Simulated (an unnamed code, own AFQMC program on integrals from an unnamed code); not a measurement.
# TiCl (doublet): quantum Monte Carlo beside coupled cluster at distance Ti1–Cl2 = 2.746 Å, def2-SVP

How near does AFQMC come to the top of the ladder for TiCl (doublet)?

Computed with the unnamed code, Gaussian basis, and an in-house AFQMC program on its integrals; all values are calculated. Level: def2-SVP, frozen cores.

To be run: PBE (unrestricted); r2SCAN (unrestricted); PBE0 (unrestricted); B3LYP (unrestricted); wB97M-V (unrestricted); B2PLYP (unrestricted); CCSD(T) on UHF; CCSDT(Q) on UHF; Phaseless AFQMC, CISD trial on UHF; Phaseless AFQMC, single-determinant trial on UHF; Free-projection AFQMC, CISD trial on UHF.

5 further runs of the same task are left out: 1 for a known fault of the program, 4 that didn't finish. Runs told in other sessions of the task aren't counted.

**1. What is computed**

The geometry derives from a PBE0/def2-TZVP stationary point (not a proven minimum). One bond is set to the value named and the two fragments are kept rigid.

2 atoms, charge 0, spin multiplicity 2.

Atoms are counted from 1 here; the program's logs count them from 0.

Bond lengths: Ti1–Cl2 2.746 Å.

**2. PBE (unrestricted)**

File in.yaml:

```yaml
crystal:
  periodic: [false, false, false]
  atoms:
    - {symbol: Ti, position_ang: [0.000000, 0.000000, 0.000000]}
    - {symbol: Cl, position_ang: [0.000000, 0.000000, 2.746000]}
basis:
  gaussian: {orbitals: def2-SVP}
magnetization: {spin_polarized: true, initial_magnetization: 1}
hamiltonian: {xc: {name: PBE}}
output: {orbitals: {seedname: orbitals}}
```

On the command line:

```bash
$ dft run in.yaml --threads 1 --pin off --events-out ev --progress --plain --max-ram 1382MiB
```

The log of the run (excerpt; [...] marks lines left out):

```text
Functional definition: PBE
  name "PBE"
  cite "Perdew, Burke & Ernzerhof, Phys. Rev. Lett. 77, 3865 (1996) doi:10.1103/PhysRevLett.77.3865"
  parent pbe
[...]
575 factors; their error is unknown
[...]
mean field -35617.46517155 eV, -1308.9177026694 hartree, gradient 7.8e-6 eV, S^2 1.618084; 34 other end points of the search recorded, 0 dependent functions left out
reference -35617.46522181 eV, -1308.9177045166 hartree; 20, 19 occupied and 29, 30 virtual orbitals, 575 factors
Total energy: -35617.46522181 eV, -1308.9177045166 hartree
```

It took 26 s on 1 thread of AMD EPYC 9R45 (Zen 5), shared host.

From the report: ⟨S²⟩ of the determinant 1.618 (pure doublet: 0.75). The determinant of PBE (⟨S²⟩ 1.62) is far from a pure spin state, so its energy mixes those of several spin states; that is harmless only where they are near-degenerate.

**3. r2SCAN (unrestricted)**

in.yaml: that of step 2 with these lines changed.

```diff
@@ -8,3 +8,2 @@
 magnetization: {spin_polarized: true, initial_magnetization: 1}
-hamiltonian: {xc: {name: PBE}}
-output: {orbitals: {seedname: orbitals}}
+hamiltonian: {xc: {name: r2SCAN}}
```

Launched as before.

The log of the run (excerpt; [...] marks lines left out):

```text
Functional definition: r2SCAN
  name "r2SCAN"
  cite "Furness, Kaplan, Ning, Perdew & Sun, J. Phys. Chem. Lett. 11, 8208 (2020) doi:10.1021/acs.jpclett.0c02405"
  cite "Furness, Kaplan, Ning, Perdew & Sun, J. Phys. Chem. Lett. 11, 9248 (2020) doi:10.1021/acs.jpclett.0c03077"
  parent r2scan
[...]
575 factors; their error is unknown
[...]
mean field -35627.30372402 eV, -1309.2792628039 hartree, gradient 6.5e-6 eV, S^2 1.698297; 9 other end points of the search recorded, 0 dependent functions left out
reference -35627.30375391 eV, -1309.2792639023 hartree; 20, 19 occupied and 29, 30 virtual orbitals, 575 factors
Total energy: -35627.30375391 eV, -1309.2792639023 hartree
```

Wall time 42 s (1 thread of AMD EPYC 9R45 (Zen 5), shared host).

From the report: ⟨S²⟩ of the determinant 1.698 (pure doublet: 0.75). The determinant of r2SCAN (⟨S²⟩ 1.70) is far from a pure spin state, so its energy mixes those of several spin states; that is harmless only where they are near-degenerate.

**4. PBE0 (unrestricted)**

in.yaml: that of step 3 with these lines changed.

```diff
@@ -8,2 +8,3 @@
 magnetization: {spin_polarized: true, initial_magnetization: 1}
-hamiltonian: {xc: {name: r2SCAN}}
+hamiltonian: {xc: {name: PBE0}}
+output: {orbitals: {seedname: orbitals}}
```

The command is unchanged.

The log of the run (excerpt; [...] marks lines left out):

```text
Functional definition: PBE0
  name "PBE0"
  cite "Adamo & Barone, J. Chem. Phys. 110, 6158 (1999) doi:10.1063/1.478522"
  cite "Perdew, Burke & Ernzerhof, Phys. Rev. Lett. 77, 3865 (1996) doi:10.1103/PhysRevLett.77.3865"
  parent pbe
[...]
508 factors; integrals over basis functions are off by at most 2.9e-4 eV
[...]
mean field -35619.46234091 eV, -1308.9910972898 hartree, gradient 4.6e-6 eV, S^2 1.753754; 14 other end points of the search recorded, 0 dependent functions left out
reference -35619.46238178 eV, -1308.9910987916 hartree; 20, 19 occupied and 29, 30 virtual orbitals, 508 factors
Total energy: -35619.46238178 eV, -1308.9910987916 hartree
```

Run time: 13 s. Hardware: 1 thread of AMD EPYC 9R45 (Zen 5), shared host.

From the report: ⟨S²⟩ of the determinant 1.754 (pure doublet: 0.75). The determinant of PBE0 (⟨S²⟩ 1.75) is far from a pure spin state, so its energy mixes those of several spin states; that is harmless only where they are near-degenerate.

**5. B3LYP (unrestricted)**

in.yaml: that of step 4 with these lines changed.

```diff
@@ -8,3 +8,2 @@
 magnetization: {spin_polarized: true, initial_magnetization: 1}
-hamiltonian: {xc: {name: PBE0}}
-output: {orbitals: {seedname: orbitals}}
+hamiltonian: {xc: {name: B3LYP}}
```

Launched as before.

The log of the run (excerpt; [...] marks lines left out):

```text
Functional definition: B3LYP
  name "B3LYP"
  cite "Stephens, Devlin, Chabalowski & Frisch, J. Phys. Chem. 98, 11623 (1994) doi:10.1021/j100096a001"
  cite "Becke, Phys. Rev. A 38, 3098 (1988) doi:10.1103/PhysRevA.38.3098"
  cite "Lee, Yang & Parr, Phys. Rev. B 37, 785 (1988) doi:10.1103/PhysRevB.37.785"
  cite "Vosko, Wilk & Nusair, Can. J. Phys. 58, 1200 (1980) doi:10.1139/p80-159"
[...]
508 factors; integrals over basis functions are off by at most 2.9e-4 eV
[...]
mean field -35629.94927611 eV, -1309.3764850502 hartree, gradient 4.6e-6 eV, S^2 1.753437; 16 other end points of the search recorded, 0 dependent functions left out
reference -35629.94948774 eV, -1309.3764928273 hartree; 20, 19 occupied and 29, 30 virtual orbitals, 508 factors
Total energy: -35629.94948774 eV, -1309.3764928273 hartree
```

Run time: 17 s. Hardware: 1 thread of AMD EPYC 9R45 (Zen 5), shared host.

From the report: ⟨S²⟩ of the determinant 1.753 (pure doublet: 0.75). The determinant of B3LYP (⟨S²⟩ 1.75) is far from a pure spin state, so its energy mixes those of several spin states; that is harmless only where they are near-degenerate.

**6. wB97M-V (unrestricted)**

in.yaml: that of step 5 with these lines changed.

```diff
@@ -8,2 +8,3 @@
 magnetization: {spin_polarized: true, initial_magnetization: 1}
-hamiltonian: {xc: {name: B3LYP}}
+hamiltonian: {xc: {name: wB97M-V}}
+output: {orbitals: {seedname: orbitals}}
```

Launched as before.

The log of the run (excerpt; [...] marks lines left out):

```text
Functional definition: wB97M-V
  name "wB97M-V"
  cite "Mardirossian & Head-Gordon, J. Chem. Phys. 144, 214110 (2016) doi:10.1063/1.4952647"
  cite "Becke, J. Chem. Phys. 107, 8554 (1997) doi:10.1063/1.475007"
  cite "Vydrov & Van Voorhis, J. Chem. Phys. 133, 244103 (2010) doi:10.1063/1.3521275"
  # Of w^i u^j: cxij and so on, Table III.
[...]
  gx(w, u) = 1 - cx + cx01*u + cx10*w
  gss(w, u) = css00 + css04*u^4 + css10*w + css20*w^2 + css43*w^4*u^3
  gos(w, u) = cos00 + cos10*w + (cos20 + cos21*u)*w^2 + (cos60 + cos61*u)*w^6
[...]
      + integral(e_c_pw_mod_opposite_spin*gos(b97_w_opposite, b97_u_opposite)) + vv10(b, c)
508 factors; integrals over basis functions are off by at most 2.9e-4 eV
98 factors; integrals over basis functions are off by at most 3.2e-4 eV
[...]
mean field -35627.05932167 eV, -1309.2702811831 hartree, gradient 6.6e-6 eV, S^2 1.753282; 13 other end points of the search recorded, 0 dependent functions left out
reference -35627.05937549 eV, -1309.2702831611 hartree; 20, 19 occupied and 29, 30 virtual orbitals, 508 factors
Total energy: -35627.05937549 eV, -1309.2702831611 hartree
```

It took 62 s on 1 thread of AMD EPYC 9R45 (Zen 5), shared host; peak memory 0.29 GiB.

From the report: ⟨S²⟩ of the determinant 1.753 (pure doublet: 0.75). The determinant of wB97M-V (⟨S²⟩ 1.75) is far from a pure spin state, so its energy mixes those of several spin states; that is harmless only where they are near-degenerate.

**7. B2PLYP (unrestricted)**

in.yaml: that of step 6 with these lines changed.

```diff
@@ -8,3 +8,3 @@
 magnetization: {spin_polarized: true, initial_magnetization: 1}
-hamiltonian: {xc: {name: wB97M-V}}
-output: {orbitals: {seedname: orbitals}}
+hamiltonian: {xc: {name: B2PLYP}}
+correlation: {electrons: outside_noble_gas}
```

Same command.

The log of the run (excerpt; [...] marks lines left out):

```text
Functional definition: B2PLYP
  name "B2PLYP"
  cite "Grimme, J. Chem. Phys. 124, 034108 (2006) doi:10.1063/1.2148954"
  cite "Becke, Phys. Rev. A 38, 3098 (1988) doi:10.1103/PhysRevA.38.3098"
  cite "Lee, Yang & Parr, Phys. Rev. B 37, 785 (1988) doi:10.1103/PhysRevB.37.785"
[...]
508 factors; integrals over basis functions are off by at most 2.9e-4 eV
[...]
mean field -35616.91797830 eV, -1308.8975936885 hartree, gradient 1.4e-7 eV, S^2 1.753623; 13 other end points of the search recorded, 0 dependent functions left out
14 core orbitals not correlated: weight in the atoms' cores, before any rotation towards them, 1.000 or more for the frozen orbitals, at most 0.000 for the correlated occupied ones
reference -35616.91810964 eV, -1308.8975985149 hartree; 6, 5 occupied and 29, 30 virtual orbitals, 508 factors
second order -5.16952148 eV of doubles, -0.00000000 eV of singles
Total energy: -35618.31388044 eV, -1308.9488921457 hartree
```

It took 26 s on 1 thread of AMD EPYC 9R45 (Zen 5), shared host.

From the report: ⟨S²⟩ of the determinant 1.754 (pure doublet: 0.75). The determinant of B2PLYP (⟨S²⟩ 1.75) is far from a pure spin state, so its energy mixes those of several spin states; that is harmless only where they are near-degenerate.

**8. CCSD(T) on UHF**

in.yaml: that of step 7 with these lines changed.

```diff
@@ -8,3 +8,2 @@
 magnetization: {spin_polarized: true, initial_magnetization: 1}
-hamiltonian: {xc: {name: B2PLYP}}
-correlation: {electrons: outside_noble_gas}
+correlation: {method: ccsd_t, electrons: outside_noble_gas, hamiltonian_folder: ham}
```

Same command.

The log of the run (excerpt; [...] marks lines left out):

```text
Functional definition: HF
  name "HF"
  cite "Fock, Z. Phys. 61, 126 (1930) doi:10.1007/BF01340294"
  parent pbe
[...]
508 factors; integrals over basis functions are off by at most 2.9e-4 eV
[...]
mean field -35584.35101600 eV, -1307.7007798985 hartree, gradient 2.0e-7 eV, S^2 1.754707; 40 other end points of the search recorded, 0 dependent functions left out
determinant -35584.35101600 eV, -1307.7007798985 hartree, with singles and doubles -35588.94874621 eV, -1307.8697433675 hartree
determinant -35584.32708553 eV, -1307.6999004700 hartree, with singles and doubles -35588.92987923 eV, -1307.8690500187 hartree
determinant -35584.24392747 eV, -1307.6968444677 hartree, with singles and doubles -35588.86833248 eV, -1307.8667882174 hartree
determinant -35584.10643850 eV, -1307.6917918414 hartree, with singles and doubles -35588.81578447 eV, -1307.8648571135 hartree
[...]
determinant -35583.65307694 eV, -1307.6751311112 hartree, with singles and doubles -35588.91108348 eV, -1307.8683592875 hartree
determinant -35583.62825206 eV, -1307.6742188137 hartree, with singles and doubles -35588.82314513 eV, -1307.8651276126 hartree
14 core orbitals not correlated: weight in the atoms' cores, before any rotation towards them, 0.999 or more for the frozen orbitals, at most 0.000 for the correlated occupied ones
reference -35584.35101600 eV, -1307.7007798985 hartree; 6, 5 occupied and 29, 30 virtual orbitals, 508 factors
second order -4.08588625 eV of doubles, -0.00000000 eV of singles
cycle   1  -4.71172812 eV  change   -1.3e-6 eV  update   7.4e-6
[...]
cycle  10  -4.71178935 eV  change   -6.2e-6 eV  update   1.2e-6
perturbative correction -0.14807195 eV, -0.0054415437 hartree
WARN: the results are in doubt because among natural orbitals the method converges to other amplitudes
Total energy: -35589.21087729 eV, -1307.8793765070 hartree
In doubt: among natural orbitals the method converges to other amplitudes
```

Run time: 28 s. Hardware: 1 thread of AMD EPYC 9R45 (Zen 5), shared host.

From the report: ⟨S²⟩ of the determinant 1.755 (pure doublet: 0.75); correlation -4.8599 eV; T1 0.025; largest double amplitude 0.30. The determinant of CCSD(T) (⟨S²⟩ 1.75) is far from a pure spin state, so its energy mixes those of several spin states; high orders of coupled cluster remove much of that, low ones don't. Mind the lines of doubt at the end of the log.

This run also writes the integrals to the folder ham.

(Continued in part 2 of 2.)
